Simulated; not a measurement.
**SiC: Mo on a Si site**

What does Mo on a Si site do to the electrons of SiC? The defect is relaxed in a supercell and its densities are compared with the perfect crystal's.

Method: DFT PBE, scalar-relativistic, plane waves, PAW.

### 1 Starting point

It takes space group F-43m (No. 216, cubic). The conventional cell has a = 4.358 Å, b = 4.358 Å, c = 4.358 Å, α = 90.00°, β = 90.00°, γ = 90.00°. Around Si (site symmetry -43m) lie 4 C at 1.89 Å. C (site symmetry -43m) is surrounded by 4 Si at 1.89 Å.

As a file:

```xyz
54
Lattice="0.0000 6.5370 6.5370 6.5370 0.0000 6.5370 6.5370 6.5370 0.0000" Properties=species:S:1:pos:R:3 pbc="T T T"
Si    0.0000    0.0000    0.0000
Si    2.1790    2.1790    0.0000
Si    4.3580    4.3580    0.0000
Si    2.1790    0.0000    2.1790
Si    4.3580    2.1790    2.1790
Si    6.5370    4.3580    2.1790
Si    4.3580    0.0000    4.3580
Si    6.5370    2.1790    4.3580
Si    8.7160    4.3580    4.3580
Si    0.0000    2.1790    2.1790
Si    2.1790    4.3580    2.1790
Si    4.3580    6.5370    2.1790
Si    2.1790    2.1790    4.3580
Si    4.3580    4.3580    4.3580
Si    6.5370    6.5370    4.3580
Si    4.3580    2.1790    6.5370
Si    6.5370    4.3580    6.5370
Si    8.7160    6.5370    6.5370
Si    0.0000    4.3580    4.3580
Si    2.1790    6.5370    4.3580
Si    4.3580    8.7160    4.3580
Si    2.1790    4.3580    6.5370
Si    4.3580    6.5370    6.5370
Si    6.5370    8.7160    6.5370
Si    4.3580    4.3580    8.7160
Si    6.5370    6.5370    8.7160
Si    8.7160    8.7160    8.7160
C     1.0895    1.0895    1.0895
C     3.2685    3.2685    1.0895
C     5.4475    5.4475    1.0895
C     3.2685    1.0895    3.2685
C     5.4475    3.2685    3.2685
C     7.6265    5.4475    3.2685
C     5.4475    1.0895    5.4475
C     7.6265    3.2685    5.4475
C     9.8055    5.4475    5.4475
C     1.0895    3.2685    3.2685
C     3.2685    5.4475    3.2685
C     5.4475    7.6265    3.2685
C     3.2685    3.2685    5.4475
C     5.4475    5.4475    5.4475
C     7.6265    7.6265    5.4475
C     5.4475    3.2685    7.6265
C     7.6265    5.4475    7.6265
C     9.8055    7.6265    7.6265
C     1.0895    5.4475    5.4475
C     3.2685    7.6265    5.4475
C     5.4475    9.8055    5.4475
C     3.2685    5.4475    7.6265
C     5.4475    7.6265    7.6265
C     7.6265    9.8055    7.6265
C     5.4475    5.4475    9.8055
C     7.6265    7.6265    9.8055
C     9.8055    9.8055    9.8055
```

The runs take a perfect supercell of 54 atoms; the defect goes to fractional position (0.000, 0.000, 0.000).

### 2 The perfect supercell

input.yaml reads:

```yaml
crystal:
  lattice:
    - [0.0, 6.537, 6.537]
    - [6.537, 0.0, 6.537]
    - [6.537, 6.537, 0.0]
  atoms:
    - { symbol: Si, position: [0.0, 0.0, 0.0] }
    - { symbol: Si, position: [0.0, 0.0, 0.333333] }
    - { symbol: Si, position: [0.0, 0.0, 0.666667] }
    - { symbol: Si, position: [0.0, 0.333333, 0.0] }
    - { symbol: Si, position: [0.0, 0.333333, 0.333333] }
    - { symbol: Si, position: [0.0, 0.333333, 0.666667] }
    - { symbol: Si, position: [0.0, 0.666667, 0.0] }
    - { symbol: Si, position: [0.0, 0.666667, 0.333333] }
    - { symbol: Si, position: [0.0, 0.666667, 0.666667] }
    - { symbol: Si, position: [0.333333, 0.0, 0.0] }
    - { symbol: Si, position: [0.333333, 0.0, 0.333333] }
    - { symbol: Si, position: [0.333333, 0.0, 0.666667] }
    - { symbol: Si, position: [0.333333, 0.333333, 0.0] }
    - { symbol: Si, position: [0.333333, 0.333333, 0.333333] }
    - { symbol: Si, position: [0.333333, 0.333333, 0.666667] }
    - { symbol: Si, position: [0.333333, 0.666667, 0.0] }
    - { symbol: Si, position: [0.333333, 0.666667, 0.333333] }
    - { symbol: Si, position: [0.333333, 0.666667, 0.666667] }
    - { symbol: Si, position: [0.666667, 0.0, 0.0] }
    - { symbol: Si, position: [0.666667, 0.0, 0.333333] }
    - { symbol: Si, position: [0.666667, 0.0, 0.666667] }
    - { symbol: Si, position: [0.666667, 0.333333, 0.0] }
    - { symbol: Si, position: [0.666667, 0.333333, 0.333333] }
    - { symbol: Si, position: [0.666667, 0.333333, 0.666667] }
    - { symbol: Si, position: [0.666667, 0.666667, 0.0] }
    - { symbol: Si, position: [0.666667, 0.666667, 0.333333] }
    - { symbol: Si, position: [0.666667, 0.666667, 0.666667] }
    - { symbol: C, position: [0.083333, 0.083333, 0.083333] }
    - { symbol: C, position: [0.083333, 0.083333, 0.416667] }
    - { symbol: C, position: [0.083333, 0.083333, 0.75] }
    - { symbol: C, position: [0.083333, 0.416667, 0.083333] }
    - { symbol: C, position: [0.083333, 0.416667, 0.416667] }
    - { symbol: C, position: [0.083333, 0.416667, 0.75] }
    - { symbol: C, position: [0.083333, 0.75, 0.083333] }
    - { symbol: C, position: [0.083333, 0.75, 0.416667] }
    - { symbol: C, position: [0.083333, 0.75, 0.75] }
    - { symbol: C, position: [0.416667, 0.083333, 0.083333] }
    - { symbol: C, position: [0.416667, 0.083333, 0.416667] }
    - { symbol: C, position: [0.416667, 0.083333, 0.75] }
    - { symbol: C, position: [0.416667, 0.416667, 0.083333] }
    - { symbol: C, position: [0.416667, 0.416667, 0.416667] }
    - { symbol: C, position: [0.416667, 0.416667, 0.75] }
    - { symbol: C, position: [0.416667, 0.75, 0.083333] }
    - { symbol: C, position: [0.416667, 0.75, 0.416667] }
    - { symbol: C, position: [0.416667, 0.75, 0.75] }
    - { symbol: C, position: [0.75, 0.083333, 0.083333] }
    - { symbol: C, position: [0.75, 0.083333, 0.416667] }
    - { symbol: C, position: [0.75, 0.083333, 0.75] }
    - { symbol: C, position: [0.75, 0.416667, 0.083333] }
    - { symbol: C, position: [0.75, 0.416667, 0.416667] }
    - { symbol: C, position: [0.75, 0.416667, 0.75] }
    - { symbol: C, position: [0.75, 0.75, 0.083333] }
    - { symbol: C, position: [0.75, 0.75, 0.416667] }
    - { symbol: C, position: [0.75, 0.75, 0.75] }
basis:
  ecutwfc: 420
  fft_grid_basis: typed
kpoints:
  mp_grid: { grid: [2, 2, 2] }
hamiltonian:
  xc: pbe
  pseudopotentials: { kind: paw }
scf:
  occupations: { method: gaussian, width: 0.05 }
output:
  forces: true
  stress: false
  eigenvalues: true
  bader: false
  write_density: true
  volumetric_format: npy
```

Command:

```console
dft run input.yaml --threads 4 --pin off --max-ram 10240MiB --backend cpu --events-out ev --progress --plain --runs-dir out
```

The program printed, cut to the lines that bear on the results:

```text
Warning: the atoms were moved onto the symmetric positions of the space group found under crystal.symmetry.tolerance 1.0e-5 (fractional; no operation is sought that the atoms, as they stand in a round, miss by more than twice it, and no atom is moved by as much as it), and the run uses [...]
Warning: RAYON_NUM_THREADS=4 ignored (pool sized by the plan → 4); use --threads N
[...]
Pseudopotentials: kind: paw
Pseudopotential: Si, paw, valence charge 4, recommended cutoff 420 eV (normal), Si.paw
Pseudopotential: C, paw, valence charge 4, recommended cutoff 420 eV (normal), C.paw
Functional definition: PBE
[...]
Crystal: 54 atoms, lattice volume = 558.683 Å³
Basis set: ecut = 420 eV, 10969 PW (Γ), exchange–correlation on 128×128×128 points (8 copies of the dense FFT grid, shifted against one another)
[...]
k-points: 3 of 8
[...]
SCF iter   1: F=—  HF=-23952.952228 eV  |F-HF|=—  |Δ(HF+E_count)|=         —  Δρ=1.66e-3  dr2=1.30e-2  ethr=1.77e-3  ⟨swp⟩=6.0  Hψ=2235  notcnv=0  defer=33
[...]
SCF iter   6: F=-23952.955833 eV  HF=-23952.955833 eV  |F-HF|=8.55e-10  |Δ(HF+E_count)|=   3.90e-7  Δρ=7.92e-7  dr2=3.63e-9  ethr=4.63e-11  ⟨swp⟩=8.3  Hψ=1463  notcnv=0
[...]
SCF converged after 6 iterations
Free energy (F): -23952.955833 eV
[...]
E sigma→0 (E₀):  -23952.955833 eV
Fermi energy:    10.163859 eV
[...]
--- Forces (eV/Å), atoms counted from 1 ---
  atom   1  Si     0.00000000    -0.00000000    -0.00000000
  atom   2  Si     0.00000000    -0.00000000     0.00000000
  atom   3  Si     0.00000000    -0.00000000    -0.00000000
  atom   4  Si     0.00000000    -0.00000000     0.00000000
  atom   5  Si     0.00000000    -0.00000000     0.00000000
  atom   6  Si     0.00000000    -0.00000000     0.00000000
  atom   7  Si     0.00000000    -0.00000000     0.00000000
  atom   8  Si     0.00000000     0.00000000     0.00000000
[...]
--- Band table (eV) ---
[...]
```

Wall time 8.8 s (4 threads of Intel Xeon Platinum 8259CL at 2.50GHz (Skylake/Cascade Lake), shared host); peak memory 1.7 GiB.

### 3 Relaxing the defect cell


input.yaml reads:

```yaml
crystal:
  lattice:
    - [0.0, 6.537, 6.537]
    - [6.537, 0.0, 6.537]
    - [6.537, 6.537, 0.0]
  atoms:
    - { symbol: Mo, position: [-0.0078371561, 0.0033887623, 0.0029868187], spin: 0.5 }
    - { symbol: Si, position: [0.0012826268, 0.0002887085, 0.3303825936] }
    - { symbol: Si, position: [-0.0003210887, -0.0015726492, 0.6693379541] }
    - { symbol: Si, position: [0.0008924444, 0.3341184658, -0.0028517145] }
    - { symbol: Si, position: [0.0, 0.333333, 0.333333] }
    - { symbol: Si, position: [0.0008513987, 0.3355627554, 0.6680287292] }
    - { symbol: Si, position: [0.0037683266, 0.6657837651, -0.0040804173] }
    - { symbol: Si, position: [-0.0055226303, 0.6695946772, 0.3360231645] }
    - { symbol: Si, position: [0.0, 0.666667, 0.666667] }
    - { symbol: Si, position: [0.3437028698, -0.0005144524, -0.005286837] }
    - { symbol: Si, position: [0.333333, 0.0, 0.333333] }
    - { symbol: Si, position: [0.3282544853, -0.0054713738, 0.6737392068] }
    - { symbol: Si, position: [0.333333, 0.333333, 0.0] }
    - { symbol: Si, position: [0.333333, 0.333333, 0.333333] }
    - { symbol: Si, position: [0.333333, 0.333333, 0.666667] }
    - { symbol: Si, position: [0.3280949697, 0.6662557153, -0.0006294989] }
    - { symbol: Si, position: [0.333333, 0.666667, 0.333333] }
    - { symbol: Si, position: [0.333333, 0.666667, 0.666667] }
    - { symbol: Si, position: [0.6656963408, 0.0046718779, -0.0008176468] }
    - { symbol: Si, position: [0.6606602189, 0.0013029558, 0.3407360517] }
    - { symbol: Si, position: [0.666667, 0.0, 0.666667] }
    - { symbol: Si, position: [0.6695479702, 0.3315394208, -0.0091900394] }
    - { symbol: Si, position: [0.666667, 0.333333, 0.333333] }
    - { symbol: Si, position: [0.666667, 0.333333, 0.666667] }
    - { symbol: Si, position: [0.666667, 0.666667, 0.0] }
    - { symbol: Si, position: [0.666667, 0.666667, 0.333333] }
    - { symbol: Si, position: [0.666667, 0.666667, 0.666667] }
    - { symbol: C, position: [0.081605428, 0.0929210269, 0.0776931883], spin: 0.5 }
    - { symbol: C, position: [0.083333, 0.083333, 0.416667] }
    - { symbol: C, position: [0.0810434614, 0.0858659121, 0.7502084649], spin: 0.5 }
    - { symbol: C, position: [0.083333, 0.416667, 0.083333] }
    - { symbol: C, position: [0.083333, 0.416667, 0.416667] }
    - { symbol: C, position: [0.083333, 0.416667, 0.75] }
    - { symbol: C, position: [0.0788251986, 0.7476420007, 0.0895204294], spin: 0.5 }
    - { symbol: C, position: [0.083333, 0.75, 0.416667] }
    - { symbol: C, position: [0.083333, 0.75, 0.75] }
    - { symbol: C, position: [0.416667, 0.083333, 0.083333] }
    - { symbol: C, position: [0.416667, 0.083333, 0.416667] }
    - { symbol: C, position: [0.416667, 0.083333, 0.75] }
    - { symbol: C, position: [0.416667, 0.416667, 0.083333] }
    - { symbol: C, position: [0.416667, 0.416667, 0.416667] }
    - { symbol: C, position: [0.416667, 0.416667, 0.75] }
    - { symbol: C, position: [0.416667, 0.75, 0.083333] }
    - { symbol: C, position: [0.416667, 0.75, 0.416667] }
    - { symbol: C, position: [0.416667, 0.75, 0.75] }
    - { symbol: C, position: [0.7535555977, 0.0787290333, 0.082863239], spin: 0.5 }
    - { symbol: C, position: [0.75, 0.083333, 0.416667] }
    - { symbol: C, position: [0.75, 0.083333, 0.75] }
    - { symbol: C, position: [0.75, 0.416667, 0.083333] }
    - { symbol: C, position: [0.75, 0.416667, 0.416667] }
    - { symbol: C, position: [0.75, 0.416667, 0.75] }
    - { symbol: C, position: [0.75, 0.75, 0.083333] }
    - { symbol: C, position: [0.75, 0.75, 0.416667] }
    - { symbol: C, position: [0.75, 0.75, 0.75] }
magnetization:
  spin_polarized: true
basis:
  ecutwfc: 420
  fft_grid_basis: typed
kpoints:
  mp_grid: { grid: [2, 2, 2] }
hamiltonian:
  xc: pbe
  pseudopotentials: { kind: paw }
scf:
  occupations: { method: gaussian, width: 0.05 }
output:
  forces: true
  stress: false
  eigenvalues: false
  bader: false
  write_density: false
  volumetric_format: npy
  populations: true
relax:
  adjacent_minimum: "off"
  max_steps: 25
  f_tol: 0.05
```

Command:

```console
dft run input.yaml --threads 4 --pin off --max-ram 10240MiB --backend cpu --events-out ev --progress --plain --runs-dir out
```

The program printed:

```text
settings of this run that can trade accuracy for cost: output.eigenvalues: false. Do not mix this run's numbers with those of runs without the same settings; the input reference describes each key
Warning: RAYON_NUM_THREADS=4 ignored (pool sized by the plan → 4); use --threads N
Engine: dft, x86_64-unknown-linux-gnu
[... 1 set-up line as earlier in the session ...]
Pseudopotential: Mo, paw, valence charge 14, recommended cutoff 420 eV (normal), Mo.paw
[... 3 set-up lines as earlier in the session ...]
  parameter kappa = 0.804
  parameter beta = 0.06672455060314922
  exchange = pbe_x(kappa = kappa, mu = beta*pi^2/3)
  correlation = pbe_c(beta = beta)
Crystal: 54 atoms, lattice volume = 558.683 Å³
Basis set: ecut = 420 eV, 10969 PW (Γ), exchange–correlation on 128×128×128 points (8 copies of the dense FFT grid, shifted against one another)
Bands: 169, of which v1, the nominal top of the filled ones, is band 113 counted from 1 (112 counted from 0)
Symmetry: 1 space group operations
Space group: P1 (ITA 1), of the structure as read, at distance tolerance 8.2e-5 Å
Magnetic group: BNS 1.1 (UNI 1), of the structure as read, at distance tolerance 8.2e-5 Å
k-points: 8
Non-local potential: Mo, projectors of the file, l = 0: 3, l = 1: 2, l = 2: 2, l = 3: 1
Non-local potential: Si, projectors of the file, l = 0: 2, l = 1: 2, l = 2: 2
Non-local potential: C, projectors of the file, l = 0: 2, l = 1: 2, l = 2: 1
PAW form: soft (Blöchl's): semilocal exchange-correlation on the pseudo side does not see the compensation charge
PAW one-centre angular grid: Mo, 590 points (default); XC on 64 Gauss nodes
PAW one-centre angular grid: Si, 110 points (default); XC on 64 Gauss nodes
PAW one-centre angular grid: C, 110 points (default); XC on 64 Gauss nodes
Initial density: superposition of atomic densities (chi_scale 0.1, normalization cell)
Starting moments: Σ|m| = 2.5 μB on 5 of 54 sites
Initial wavefunctions: pseudopotential atomic-orbital guess
Functional: x = pbe(κ = 0.804, μ = 0.2195149727645171), c = pbe(β = 0.06672455060314922)
SCF iter   1: F=—  HF=-28280.590533 eV  |F-HF|=—  |Δ(HF+E_count)|=         —  Δρ=7.56e-2 (↑7.34e-2 ↓7.56e-2)  dr2=1.55e2  dr2_m=2.38e-1  M=0.791 μB ∫|m|=0.857 μB  β_m=0.30  ethr=3.10e-3  ⟨swp⟩=6.0  Hψ=12137  notcnv=0  defer=252
Mixer restart at iter 1: flushing history
preconditioner: auto → Kerker (q_TF=auto, 2.346 Å⁻¹)  [metal: Δε(μ)=0.013 eV  Ē_g=12.606 eV  σ=0.050 eV  W_gap=0.15  n_scr=112 (ndim 8)  ℏωp=23.2 eV  f_vac=0.000  D(μ)=10.22/eV (n_scr^D=58)]
spin=Collinear: Kerker preconditioning applied to the charge; magnetization (m = ρ↑ − ρ↓) channel mixes plain (no charge-response kernel on spin).
SCF iter   2: F=—  HF=-28267.784962 eV  |F-HF|=—  |Δ(HF+E_count)|=    1.28e1  Δρ=4.81e-2 (↑4.58e-2 ↓4.81e-2)  dr2=6.13e1  dr2_m=1.33e-1  M=0.785 μB ∫|m|=0.834 μB  β_m=0.54  ethr=3.10e-3  ⟨swp⟩=2.8  Hψ=4955  notcnv=0  defer=796
SCF iter   3: F=—  HF=-28267.656505 eV  |F-HF|=—  |Δ(HF+E_count)|=   1.28e-1  Δρ=1.17e-2 (↑1.13e-2 ↓1.17e-2)  dr2=2.38e0  dr2_m=1.81e-2  M=0.898 μB ∫|m|=0.911 μB  β_m=0.77  ethr=3.10e-3  ⟨swp⟩=3.0  Hψ=5003  notcnv=0  defer=796
SCF iter   4: F=—  HF=-28267.773295 eV  |F-HF|=—  |Δ(HF+E_count)|=   1.17e-1  Δρ=2.81e-3 (↑2.81e-3 ↓2.50e-3)  dr2=1.42e-1  dr2_m=7.41e-3  M=1.165 μB ∫|m|=1.189 μB  β_m=0.89  ethr=1.06e-3  ⟨swp⟩=2.6  Hψ=5016  notcnv=0  defer=796
SCF iter   5: F=—  HF=-28267.835573 eV  |F-HF|=—  |Δ(HF+E_count)|=         —  Δρ=1.09e-3 (↑1.09e-3 ↓8.63e-4)  dr2=1.04e-2  dr2_m=3.34e-3  M=1.259 μB ∫|m|=1.334 μB  β_m=0.89  ethr=6.28e-5  ⟨swp⟩=2.5  Hψ=4624  notcnv=0  defer=796
Mixer restart at iter 5: flushing history
SCF iter   6: F=—  HF=-28267.837796 eV  |F-HF|=—  |Δ(HF+E_count)|=   2.22e-3  Δρ=3.36e-4 (↑2.74e-4 ↓3.36e-4)  dr2=2.05e-3  dr2_m=1.87e-4  M=1.255 μB ∫|m|=1.346 μB  β_m=0.94  ethr=4.59e-6  ⟨swp⟩=2.0  Hψ=4476  notcnv=0  defer=796
[... 120 lines left out ...]
    - { symbol: Si, position: [0.6663566727473093, 0.6668525022764623, 0.6666503467065508] }
    - { symbol: C, position: [0.08821305234842923, 0.08872710535599178, 0.08846672982829376] }
    - { symbol: C, position: [0.08329136497483088, 0.08377730492316622, 0.4163943480557874] }
    - { symbol: C, position: [0.08818158102558651, 0.08868983679796608, 0.7345122572329107] }
    - { symbol: C, position: [0.08329216344268794, 0.41660986864642335, 0.08356056607847576] }
    - { symbol: C, position: [0.08328976260014181, 0.41659839606621074, 0.4163980235758715] }
    - { symbol: C, position: [0.08308173207261155, 0.4171357167527367, 0.749813784392952] }
    - { symbol: C, position: [0.08818072982217251, 0.7346743805206725, 0.08849280017033678] }
    - { symbol: C, position: [0.08307842920081432, 0.7500371789382926, 0.4169093047305362] }
    - { symbol: C, position: [0.08307626842525911, 0.7500359714749072, 0.7498211532986248] }
    - { symbol: C, position: [0.4161232657240422, 0.08376622469451123, 0.08355538997989573] }
    - { symbol: C, position: [0.4161297671872196, 0.08376565837664926, 0.4163833571551069] }
    - { symbol: C, position: [0.41664582402068207, 0.08356180163417615, 0.7498094395937247] }
    - { symbol: C, position: [0.4161392889583112, 0.4165812965867952, 0.08355821051078316] }
    - { symbol: C, position: [0.4163466517959835, 0.41682428535923577, 0.41660642673108667] }
    - { symbol: C, position: [0.41634703716669647, 0.4168247794310103, 0.7500495144441137] }
    - { symbol: C, position: [0.4166353500717931, 0.7500305017010253, 0.08334571967379589] }
    - { symbol: C, position: [0.41634470138522667, 0.7502691292101564, 0.41661079188063477] }
    - { symbol: C, position: [0.4166280002561684, 0.7500294216449812, 0.7498264643768787] }
    - { symbol: C, position: [0.7342248094258561, 0.0886672735219845, 0.08846670367007642] }
    - { symbol: C, position: [0.7495538534496067, 0.08356288379773441, 0.4169060450230427] }
    - { symbol: C, position: [0.749549536943031, 0.08356341290496822, 0.7498181637839822] }
    - { symbol: C, position: [0.7495536668100962, 0.4171251948426242, 0.08334441753912547] }
    - { symbol: C, position: [0.7497880487999542, 0.416829637403965, 0.41660974383503946] }
    - { symbol: C, position: [0.7495480537495377, 0.417124927469153, 0.7498226650626444] }
    - { symbol: C, position: [0.749543984809753, 0.7500327152723855, 0.08334773242674465] }
    - { symbol: C, position: [0.7495473526117464, 0.7500292057650457, 0.41691886338441897] }
    - { symbol: C, position: [0.7497046170730844, 0.7501881717264366, 0.7499765115615448] }
--- Löwdin populations: 54 sites ---
  site symbol       q [e]    m [muB]
     0     Mo     13.1444     1.3108
     1     Si      2.9544     0.0265
     2     Si      2.9544     0.0265
     3     Si      2.9544     0.0265
     4     Si      2.9388     0.0074
     5     Si      2.9544     0.0265
     6     Si      2.9544     0.0265
     7     Si      2.9544     0.0265
     8     Si      2.9462     0.0054
     9     Si      2.9544     0.0265
    10     Si      2.9388     0.0074
    11     Si      2.9544     0.0266
    12     Si      2.9388     0.0074
    13     Si      2.9388     0.0074
    14     Si      2.9445     0.0049
    15     Si      2.9544     0.0265
    16     Si      2.9445     0.0049
    17     Si      2.9445     0.0049
    18     Si      2.9544     0.0265
    19     Si      2.9544     0.0266
    20     Si      2.9462     0.0054
    21     Si      2.9544     0.0265
    22     Si      2.9445     0.0049
    23     Si      2.9445     0.0049
    24     Si      2.9462     0.0054
    25     Si      2.9445     0.0049
    26     Si      2.9462     0.0054
    27      C      4.8864    -0.0103
    28      C      4.9735     0.0076
    29      C      4.8864    -0.0103
    30      C      4.9735     0.0076
    31      C      4.9736     0.0076
    32      C      4.9823     0.0018
    33      C      4.8865    -0.0103
    34      C      4.9823     0.0018
    35      C      4.9823     0.0018
    36      C      4.9736     0.0076
    37      C      4.9736     0.0076
    38      C      4.9823     0.0018
    39      C      4.9735     0.0076
    40      C      4.9793     0.0009
    41      C      4.9793     0.0009
    42      C      4.9823     0.0018
    43      C      4.9793     0.0009
    44      C      4.9823     0.0018
    45      C      4.8864    -0.0103
    46      C      4.9823     0.0018
    47      C      4.9823     0.0018
    48      C      4.9823     0.0018
    49      C      4.9793     0.0009
    50      C      4.9823     0.0018
    51      C      4.9823     0.0018
    52      C      4.9823     0.0018
    53      C      4.9815     0.0019
  spilling = 0.009391 (of n_electrons = 226.000000)
settings of this run that can trade accuracy for cost: output.eigenvalues: false. Do not mix this run's numbers with those of runs without the same settings; the input reference describes each key
```

Wall time 1.9 min (4 threads of Intel Xeon Platinum 8259CL at 2.50GHz (Skylake/Cascade Lake), shared host); peak memory 3.1 GiB.

| step | energy from step 1 (eV) | largest force component (eV/Å) |
| --- | --- | --- |
| 1 | 0.000 | 3.825 |
| 2 | -1.118 | 1.412 |
| 3 | -1.330 | 0.085 |
| 4 | -1.333 | 0.009 |

(Part 1 of 4 ends here.)
